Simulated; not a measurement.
**TiCo3 (Pm-3m): convergence test of the plane-wave cutoff in Python**

How high a cutoff does TiCo3 (Pm-3m) need? Aim: a convergence test of the plane-wave cutoff, for TiCo3 (Pm-3m), run from a script.

Computed with an electronic-structure code, driven from Python. Level of theory: DFT r2SCAN, plane waves, PAW.

## Step 1: Starting point

Symmetry: Pm-3m, No. 221, cubic system. Conventional cell: a = 3.571 Å, b = 3.571 Å, c = 3.571 Å, α = 90.00°, β = 90.00°, γ = 90.00°. Ti (site symmetry m-3m) is surrounded by 12 Co at 2.53 Å. Co (site symmetry 4/mmm) is surrounded by 4 Ti at 2.53 Å and 8 Co at 2.53 Å.

The script reads tico3.cif:

```cif
data_TiCo3
_cell_length_a 3.571000
_cell_length_b 3.571000
_cell_length_c 3.571000
_cell_angle_alpha 90.00000
_cell_angle_beta 90.00000
_cell_angle_gamma 90.00000
_symmetry_space_group_name_H-M 'P 1'
_symmetry_Int_Tables_number 1
loop_
_symmetry_equiv_pos_as_xyz
'x, y, z'
loop_
_atom_site_label
_atom_site_type_symbol
_atom_site_fract_x
_atom_site_fract_y
_atom_site_fract_z
Ti1 Ti    0.000000    0.000000    0.000000
Co2 Co    0.000000    0.500000    0.500000
Co3 Co    0.500000    0.000000    0.500000
Co4 Co    0.500000    0.500000    0.000000
```

## Step 2: The code

File run_ecut.py:

```python
"""Convergence of TiCo3 with the plane-wave cutoff."""

import dft as az
from ase.io import read

atoms = read("tico3.cif")
tico3 = az.Crystal.from_ase(atoms).moments(Co=2.5)

setup = tico3.calculation()
setup = setup.functional("r2SCAN").kpoints(spacing=0.29)
setup = setup.occupations("Fermi-Dirac").spin("collinear")

rows = []
for value in [250, 325, 400, 475]:
    rep = setup.basis(value).run(threads=1).report
    rows.append((value, rep["free_energy_ev"] / len(rep["lattice"]["sites"]), rep["n_iterations"], rep["magnetization_mub"], rep["n_pw"]))

print(" cutoff (eV)   F/atom (eV)    iterations  moment (muB)   plane waves")
for row in rows:
    print(f"{str(row[0]):>12s}  {row[1]:12.5f}  {row[2]:12d}  {row[3]:12.3f}  {row[4]:12d}")

# the last row is the reference
for row in rows[:-1]:
    shift = 1000 * (row[1] - rows[-1][1])
    print(f"{row[0]}: {shift:+.2f} meV/atom" + ("  (within 5 meV)" if abs(shift) < 5 else ""))
```

## Step 3: The calls as engine input

The package turns the script's settings into the engine's input (first run):

```yaml
crystal:
  lattice:
    - [3.571, 0.0, 0.0]
    - [0.0, 3.571, 0.0]
    - [0.0, 0.0, 3.571]
  atoms:
    - { symbol: Ti, position: [0.0, 0.0, 0.0] }
    - { symbol: Co, position: [0.0, 0.5, 0.5] }
    - { symbol: Co, position: [0.5, 0.0, 0.5] }
    - { symbol: Co, position: [0.5, 0.5, 0.0] }
basis:
  ecutwfc: 250.0
kpoints:
  mp_grid:
    kspacing: 0.29
hamiltonian:
  xc: r2scan
magnetization:
  spin_polarized: true
  per_species:
    Co: 2.5
scf:
  occupations:
    method: fermi_dirac
```

## Step 4: Launch

Started as:

```console
$ python run_ecut.py
```

The program printed:

```text
DeckWarning: basis.ecutwfc = 250 eV is below the records' recommended 500 eV, and the density's cutoff is lower with it unless basis.ecutrho_ratio is high enough to keep the records' density cutoff: compare with a run at a higher cutoff
DeckWarning: basis.ecutwfc = 325 eV is below the records' recommended 500 eV, and the density's cutoff is lower with it unless basis.ecutrho_ratio is high enough to keep the records' density cutoff: compare with a run at a higher cutoff
DeckWarning: basis.ecutwfc = 400 eV is below the records' recommended 500 eV, and the density's cutoff is lower with it unless basis.ecutrho_ratio is high enough to keep the records' density cutoff: compare with a run at a higher cutoff
DeckWarning: basis.ecutwfc = 475 eV is below the records' recommended 500 eV, and the density's cutoff is lower with it unless basis.ecutrho_ratio is high enough to keep the records' density cutoff: compare with a run at a higher cutoff
 cutoff (eV)   F/atom (eV)    iterations  moment (muB)   plane waves
         250   -4471.52637            23         2.795           437
         325   -4474.81196            19         2.808           619
         400   -4474.93388            19         2.811           799
         475   -4474.93711            19         2.811          1045
250: +3410.75 meV/atom
325: +125.16 meV/atom
400: +3.23 meV/atom  (within 5 meV)
```

(Warnings from the package without file and line.)

Run time: 92 s. Hardware: 1 thread of Arm Neoverse V1, shared host; peak memory 0.63 GiB.

## Step 5: What changed from run to run

The engine's inputs for the other runs:

Run 2, against run 1:

```diff
@@ -12 +12 @@
-  ecutwfc: 250.0
+  ecutwfc: 325.0
```

Run 3, against run 1:

```diff
@@ -12 +12 @@
-  ecutwfc: 250.0
+  ecutwfc: 400.0
```

Run 4, against run 1:

```diff
@@ -12 +12 @@
-  ecutwfc: 250.0
+  ecutwfc: 475.0
```

## Step 6: The engine's runs

One row for each of the 4 runs:

```
run  cutoff (eV)  energy from run 4 (meV/atom)  moment (μB/cell)  SCF cycles  CPU time (s)
  1          250                       3410.75              2.79          23            19
  2          325                        125.16              2.81          19            20
  3          400                          3.23              2.81          19            21
  4          475                          0.00              2.81          19            30
```

Energies are free energies F = E - TS of the smeared occupations. 

## Step 7: Outcome

| quantity | value |
| --- | --- |
| runs compared | 4 |
| last run but one, from the last | +3.23 meV/atom |
| within 5 meV/atom of the last run from | 400 |

What this shows: From cutoff 400 eV on it stays within 5 meV/atom of the last run, but not within 1. The energy falls with every larger basis, as the variational principle has it. Reading the output:
- The mesh is modest for a metal, so energies can be off by several to tens of meV an atom and pressures by half a GPa or more; differences at equal mesh fare better.
- r2SCAN tends to overestimate the moments of itinerant magnets.
- Shifts are counted from the last row, which is itself no proven limit.
